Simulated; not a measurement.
# SnPd3: stress in a strained cell

SnPd3 is deformed so: zz strain of +1 %. What stress and forces result, by LAPW, PAW and all-electron datasets made for the crystal?

Program: an electronic-structure code. Level of theory: DFT PBEsol, scalar-relativistic. These are calculated values, not measurements.

**1. Starting point**

The structure is cubic, space group Pm-3m (No. 221). The conventional cell has a = 3.967 Å, b = 3.967 Å, c = 3.967 Å, α = 90.00°, β = 90.00°, γ = 90.00°. Sn (site symmetry m-3m) is surrounded by 12 Pd at 2.81 Å. Pd (site symmetry 4/mmm) is surrounded by 4 Sn at 2.81 Å and 8 Pd at 2.81 Å.

As a file:

```cif
data_structure
_symmetry_space_group_name_H-M 'P 1'
_symmetry_Int_Tables_number 1
_cell_length_a 3.9670
_cell_length_b 3.9670
_cell_length_c 3.9670
_cell_angle_alpha 90.000
_cell_angle_beta 90.000
_cell_angle_gamma 90.000
_cell_volume 62.43
loop_
_atom_site_label
_atom_site_type_symbol
_atom_site_fract_x
_atom_site_fract_y
_atom_site_fract_z
_atom_site_occupancy
Sn1 Sn 0.00000 0.00000 0.00000 1
Pd1 Pd 0.50000 0.50000 0.00000 1
Pd2 Pd 0.00000 0.50000 0.50000 1
Pd3 Pd 0.50000 0.00000 0.50000 1
```

Atoms are numbered in the order of the input: Sn1, Pd2, Pd3, Pd4.

**2. The deformed structure**

Space group Pm-3m before, P4/mmm after.

**3. LAPW, all electrons**

Contents of input.yaml:

```yaml
crystal:
  lattice:
    - [3.967, 0.0, 0.0]
    - [0.0, 3.967, 0.0]
    - [0.0, 0.0, 4.00667]
  atoms:
    - { symbol: Sn, position: [0.0, 0.0, 0.0] }
    - { symbol: Pd, position: [0.5, 0.5, 0.0] }
    - { symbol: Pd, position: [0.0, 0.5, 0.5] }
    - { symbol: Pd, position: [0.5, 0.0, 0.5] }
kpoints:
  mp_grid: { grid: [8, 8, 8] }
  band_path:
    path:
      - [0.0, 0.0, 0.0]
      - [0.0, 0.5, 0.0]
      - [0.5, 0.5, 0.0]
      - [0.0, 0.0, 0.0]
      - [0.0, 0.0, 0.5]
      - [0.0, 0.5, 0.5]
      - [0.5, 0.5, 0.5]
      - [0.0, 0.0, 0.5]
      - [0.0, 0.5, 0.0]
    npoints: 5
scf:
  occupations: { method: fermi_dirac, width: 0.05 }
hamiltonian:
  xc: pbesol
  pseudopotentials: { kind: all_electron, lapw: { basis_error: 0.001 } }
output:
  forces: true
  stress: true
  eigenvalues: true
```

Command:

```
dft run input.yaml --threads 1 --pin off --max-ram 4096MiB --backend cpu --events-out ev --progress --plain --runs-dir out
```

Output, cut to the lines that bear on the results:

```text
LAPW: plane waves up to 8.190 Å⁻¹, error target 1.0e-3 eV per atom; small_component_spin mean_spin; Pd in spheres of 1.402 Å, 28 of its electrons in bands, Dirac shells []; Sn in spheres of 1.403 Å, 22 of its electrons in bands, Dirac shells []
[...]
Pseudopotentials: kind: all_electron
Pseudopotential: Sn, LAPW, valence charge 22, Koelling and Harmon's equation, gaussian nucleus
Pseudopotential: Pd, LAPW, valence charge 28, Koelling and Harmon's equation, gaussian nucleus
Functional definition: PBEsol
[...]
Crystal: 4 atoms, lattice volume = 63.053 Å³
Basis set: ecut = 255.53987737278595 eV, 595 PW (Γ), exchange–correlation at level 2
Bands: 64, of which v1, the nominal top of the filled ones, is band 53 counted from 1 (52 counted from 0)
Symmetry: 16 space group operations
Space group: P4/mmm (ITA 123), of the structure as read, at distance tolerance 4.0e-5 Å
k-points: 75 of 512
[...]
SCF iter   1: F=—  HF=-579742.845163 eV  |F-HF|=—  |Δ(HF+E_count)|=         —  Δρ=5.58e-2  dr2=2.49e0  ethr=2.35e-3  ⟨swp⟩=2.0  Hψ=30607  notcnv=0
[...]
the basis was enlarged: its passes take 412.2 KiB over the memory plan, 1 of 1 planned eigensolver slots
[...]
SCF iter  12: F=-579738.676190 eV  HF=-579738.676190 eV  |F-HF|=3.34e-8  |Δ(HF+E_count)|=   2.39e-8  Δρ=3.63e-6  dr2=1.95e-8  ethr=1.09e-10  ⟨swp⟩=2.0  Hψ=13756  notcnv=0
[...]
NSCF: frozen V_eff on 41 k-points
SCF converged after 12 iterations
Free energy (F): -579738.676190 eV
[...]
E sigma→0 (E₀):  -579738.672575 eV
Entropy (-TS):   -0.007229 eV (-1.807 meV/atom)
Fermi energy:    21.350281 eV
[...]
--- Forces (eV/Å), atoms counted from 1 ---
  atom   1  Sn    -0.00000000    -0.00000000     0.00000000
  atom   2  Pd    -0.00000000     0.00000000     0.00000000
  atom   3  Pd    -0.00000000     0.00000000     0.00000000
  atom   4  Pd     0.00000000     0.00000000     0.00000000
[...]
--- Stress (GPa, compression-positive) ---
       -0.506000       0.000000       0.000000
        0.000000      -0.506000       0.000000
        0.000000       0.000000      -1.486739
  P = ⅓ Tr σ = -0.8329 GPa (-8.329 kbar)
--- Band table (eV; the first three rows and the last of 75) ---
[...]
```

Wall time 50 s (1 thread of AMD EPYC 9R45 (Zen 5), shared host); peak memory 0.94 GiB.

This run gives: pressure -0.83 GPa; no gap.

**4. PAW on the default files**

Contents of input.yaml:

```yaml
crystal:
  lattice:
    - [3.967, 0.0, 0.0]
    - [0.0, 3.967, 0.0]
    - [0.0, 0.0, 4.00667]
  atoms:
    - { symbol: Sn, position: [0.0, 0.0, 0.0] }
    - { symbol: Pd, position: [0.5, 0.5, 0.0] }
    - { symbol: Pd, position: [0.0, 0.5, 0.5] }
    - { symbol: Pd, position: [0.5, 0.0, 0.5] }
kpoints:
  mp_grid: { grid: [8, 8, 8] }
scf:
  occupations: { method: fermi_dirac, width: 0.05 }
hamiltonian:
  xc: pbesol
  pseudopotentials: { kind: paw }
output:
  forces: true
  stress: true
  eigenvalues: true
  efg: { contact_densities: true }
```

Command:

```
dft run input.yaml --threads 1 --pin off --max-ram 4096MiB --backend cpu --events-out ev --progress --plain --runs-dir out
```

Output, cut to the lines that bear on the results:

```text
Pd, Sn: output.efg is read without spin–orbit coupling, which moves field gradients at and beside such atoms by some per cent and up to a factor of two; PAW files take it under magnetization.noncollinear and magnetization.spin_orbit
[...]
Pseudopotentials: kind: paw
Pseudopotential: Sn, paw, valence charge 14, recommended cutoff 420 eV (normal)
Pseudopotential: Pd, paw, valence charge 18, recommended cutoff 420 eV (normal)
[... 1 set-up line as earlier in the session ...]
[...]
Crystal: 4 atoms, lattice volume = 63.053 Å³
Basis set: ecut = 420 eV, 1237 PW (Γ), exchange–correlation on 54×54×54 points (8 copies of the dense FFT grid, shifted against one another)
Bands: 41, of which v1, the nominal top of the filled ones, is band 34 counted from 1 (33 counted from 0)
[... 2 set-up lines as earlier in the session ...]
k-points: 75 of 512
[...]
--- Stress (GPa, compression-positive) ---
       -0.463128       0.000000       0.000000
        0.000000      -0.463128       0.000000
        0.000000       0.000000      -1.443593
  P = ⅓ Tr σ = -0.7899 GPa (-7.899 kbar)
--- PAW observables at the nuclei: V_zz in 10²¹ V/m², potentials from the cell's mean, atoms counted from 1 ---
  atom   1  Sn V_zz =    +0.191581   η = 0.0000   by run symmetry: allowed
            electrostatic potential = -8182.226258 V   contact ρ = 1234558.779599 e/Å³
  atom   2  Pd V_zz =    -8.194308   η = 0.0000   by run symmetry: allowed
            electrostatic potential = -7255.441692 V   contact ρ = 864338.897540 e/Å³
  atom   3  Pd V_zz =    -8.204150   η = 0.0295   by run symmetry: allowed
            electrostatic potential = -7255.465394 V   contact ρ = 864338.661017 e/Å³
  atom   4  Pd V_zz =    -8.204150   η = 0.0295   by run symmetry: allowed
            electrostatic potential = -7255.465394 V   contact ρ = 864338.661017 e/Å³
--- Band table (eV; the first three rows and the last of 75) ---
[...]
```

It took 4.3 s on 1 thread of AMD EPYC 9R45 (Zen 5), shared host; peak memory 0.54 GiB.

Read from it: pressure -0.79 GPa; no gap; Vzz Sn1 0.19 (η = 0.00), Pd2 -8.19 (η = 0.00), Pd3 -8.20 (η = 0.03) (10²¹ V/m²).

**5. All-electron PAW on datasets made for the crystal**

Changes to input.yaml since step 4:

```diff
@@ -16,3 +16,3 @@
   xc: pbesol
-  pseudopotentials: { kind: paw }
+  pseudopotentials: { kind: all_electron, datasets: crystal }
 output:
```

Command:

```
dft run input.yaml --threads 1 --pin off --max-ram 4096MiB --backend cpu --events-out ev --progress --plain --runs-dir out
```

Output, cut to the lines that bear on the results:

```text
[...]
band count auto-derived: 28 (N_el = 44.0; filled up to band 22; 27 by the electrons, moments and atoms)
Pd, Sn: output.efg is read without spin–orbit coupling, which moves field gradients at and beside such atoms by some per cent and up to a factor of two; PAW files take it under magnetization.noncollinear and magnetization.spin_orbit
[...]
[... 1 set-up line as earlier in the session ...]
Pseudopotential: Sn, paw, valence charge 14, recommended cutoff 260 eV (normal), Koelling and Harmon's equation, gaussian nucleus
Pseudopotential: Pd, paw, valence charge 18, recommended cutoff 260 eV (normal), Koelling and Harmon's equation, gaussian nucleus
[... 1 set-up line as earlier in the session ...]
[...]
Crystal: 4 atoms, lattice volume = 63.053 Å³
Basis set: ecut = 260 eV, 619 PW (Γ), exchange–correlation on 48×48×48 points (8 copies of the dense FFT grid, shifted against one another)
[...]
        0.000000      -0.505076       0.000000
        0.000000       0.000000      -1.485824
  P = ⅓ Tr σ = -0.8320 GPa (-8.320 kbar)
  It holds what live shells' own plane waves past their cutoff add
--- PAW observables at the nuclei: V_zz in 10²¹ V/m², potentials from the cell's mean, atoms counted from 1 ---
  atom   1  Sn V_zz =    +0.187376   η = 0.0000   by run symmetry: allowed
            electrostatic potential = -8180.231169 V   contact ρ = 1234458.459507 e/Å³
  atom   2  Pd V_zz =    -8.205728   η = 0.0000   by run symmetry: allowed
            electrostatic potential = -7253.604100 V   contact ρ = 864340.746339 e/Å³
  atom   3  Pd V_zz =    -8.213208   η = 0.0296   by run symmetry: allowed
            electrostatic potential = -7253.627467 V   contact ρ = 864340.512071 e/Å³
  atom   4  Pd V_zz =    -8.213208   η = 0.0296   by run symmetry: allowed
            electrostatic potential = -7253.627466 V   contact ρ = 864340.512070 e/Å³
--- Band table (eV; the first three rows and the last of 75) ---
[... band rows left out ...]
[...]
```

It took 14 s on 1 thread of AMD EPYC 9R45 (Zen 5), shared host; peak memory 0.89 GiB.

In short: pressure -0.83 GPa; no gap; Vzz Sn1 0.19 (η = 0.00), Pd2 -8.21 (η = 0.00), Pd3 -8.21 (η = 0.03) (10²¹ V/m²).

**6. Side by side**

Stress (GPa, compression positive):

```csv
method,xx,yy,zz,yz,xz,xy
LAPW,-0.51,-0.51,-1.49,0.00,0.00,0.00
PAW,-0.46,-0.46,-1.44,0.00,0.00,0.00
crystal datasets,-0.51,-0.51,-1.49,0.00,0.00,0.00
```

```
          method  pressure (GPa)  Vzz Sn1 (10²¹ V/m²)  Vzz Pd2 (10²¹ V/m²)  Vzz Pd3 (10²¹ V/m²)  SCF cycles, by the record's count
            LAPW           -0.83                    –                    –                    –                                 12
             PAW           -0.79                 0.19                -8.19                -8.20                                  6
crystal datasets           -0.83                 0.19                -8.21                -8.21                                 11
```

**7. Summary of results**

```
                                 quantity                                              value
                                 pressure  LAPW -0.83, PAW -0.79, crystal datasets -0.83 GPa
largest shear or deviatoric stress (LAPW)                                           0.65 GPa
```

The largest part of the stress beyond the pressure is 0.65 GPa in size, in the zz component; the atoms are carried along and not relaxed. No run of the undeformed cell stands beside it, so pressure and stress hold what the given cell had before the change, as far as its symmetry allows. PAW: stress within 0.05 GPa of LAPW. Crystal datasets: stress within 0.01 GPa of LAPW.
